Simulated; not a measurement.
# Mo3As: from a guess to a relaxed structure, part 4 of 4

Aim: relax a trial structure of Mo3As and see where it ends.

DFT PBE, scalar-relativistic, plane waves, PAW. Earlier steps stand in the parts before.

## (7) Variant: ecutwfc 500 eV, mp_grid.shift [0.5, 0.5, 0.5]

File input.yaml:

```yaml
crystal:
  lattice:
    - [5.4546509543, 0.0, 0.0]
    - [-2.7273254772, 4.7238662952, 0.0]
    - [0.0, 0.0, 4.7763914598]
  atoms:
    - { symbol: Mo, position: [0.3337483849, 0.1668741925, 0.75] }
    - { symbol: Mo, position: [0.8331258075, 0.1668741925, 0.75] }
    - { symbol: Mo, position: [0.8331258075, 0.6662516151, 0.75] }
    - { symbol: Mo, position: [0.6662516151, 0.8331258075, 0.25] }
    - { symbol: Mo, position: [0.1668741925, 0.8331258075, 0.25] }
    - { symbol: Mo, position: [0.1668741925, 0.3337483849, 0.25] }
    - { symbol: As, position: [0.6666666667, 0.3333333333, 0.25] }
    - { symbol: As, position: [0.3333333333, 0.6666666667, 0.75] }
basis:
  ecutwfc: "500 eV"
kpoints:
  mp_grid: { grid: [12, 12, 8], shift: [0.5, 0.5, 0.5] }
hamiltonian:
  xc: pbe
scf:
  occupations: { method: gaussian, width: 0.1 }
output:
  forces: true
  eigenvalues: true
  stress: true
```

Started as:

```
> dft run input.yaml --threads 1 --pin off --max-ram 2560MiB --backend cpu --events-out ev --progress --plain --runs-dir out
```

Log, cut to the lines that bear on the results:

```text
Warning: crystal.symmetry: narrowed to the stabiliser of the k-point mesh — unitary ops 24 → 8; excluded 16 operations that carry a point of the 12×12×8 mesh (shift [0.5, 0.5, 0.5]) off the mesh (the run samples exactly the mesh kpoints.mp_grid names, as under crystal.symmetry.detect: [...]
Warning: RAYON_NUM_THREADS=1 ignored (pool sized by the plan → 1); use --threads N
[...]
Pseudopotentials: kind: paw
Pseudopotential: Mo, paw, valence charge 14, recommended cutoff 420 eV (normal), Mo.paw
Pseudopotential: As, paw, valence charge 15, recommended cutoff 420 eV (normal), As.paw
[...]
  atom   2  Mo     0.01103192    -0.00636928     0.00000000
  atom   3  Mo    -0.00085109     0.01222835     0.00000000
  atom   4  Mo     0.01101561     0.00537711     0.00000000
  atom   5  Mo    -0.01103192     0.00636928     0.00000000
  atom   6  Mo     0.00085109    -0.01222835     0.00000000
  atom   7  As    -0.00024216     0.00013981     0.00000000
  atom   8  As     0.00024216    -0.00013981     0.00000000
[...]
--- Stress (GPa, compression-positive) ---
        0.020862       0.007725       0.000000
        0.007725       0.029782       0.000000
        0.000000       0.000000       0.019166
  P = ⅓ Tr σ = 0.0233 GPa (0.233 kbar)
--- Band table (eV; the first three rows and the last of 168) ---
[...]
```

Run time: 96 s. Hardware: 1 thread of Arm Neoverse V1, shared host; peak memory 1.3 GiB.

| run | ending | energy change | pressure (GPa) | gap (eV) | force (eV/Å) | cycles | time |
| --- | --- | --- | --- | --- | --- | --- | --- |
| step 6 | converged | 0 | 0.0 | 0.00 | 0.00 | - | 3.4 min |
| variant | converged | -0.8 meV/atom | 0.0 | 0.00 | 0.01 | 7 | 96 s |

Changing the cutoff and k-point mesh moves the energy by -0.8 meV/atom. More than one kind of setting changed, and this run alone doesn't tell their shares apart.

## (8) Results

The summary covers parts 1 to 4. Changes of volume or cell count from the first structure of part 1.

| quantity | value |
| --- | --- |
| symmetry at the end (tolerance 0.05 Å) | space group P6_3/mmc (No. 194) |
| conventional cell | a = 5.455 Å, b = 5.455 Å, c = 4.776 Å, α = 90.00°, β = 90.00°, γ = 120.00° |
| volume | 15.38 Å³/atom |
| energy over the elements | +0.13 eV/atom |
| gap on the mesh | none (metal) |

What this shows: The space group P6_3/mmc (No. 194) is kept, and the volume per atom shrinks by 11.8 % from the first guess. The formation energy is positive, so the separate elements lie lower. No finished test with a distortion of lower symmetry is shown, so the end may be a saddle point. Other magnetic orders were not searched.
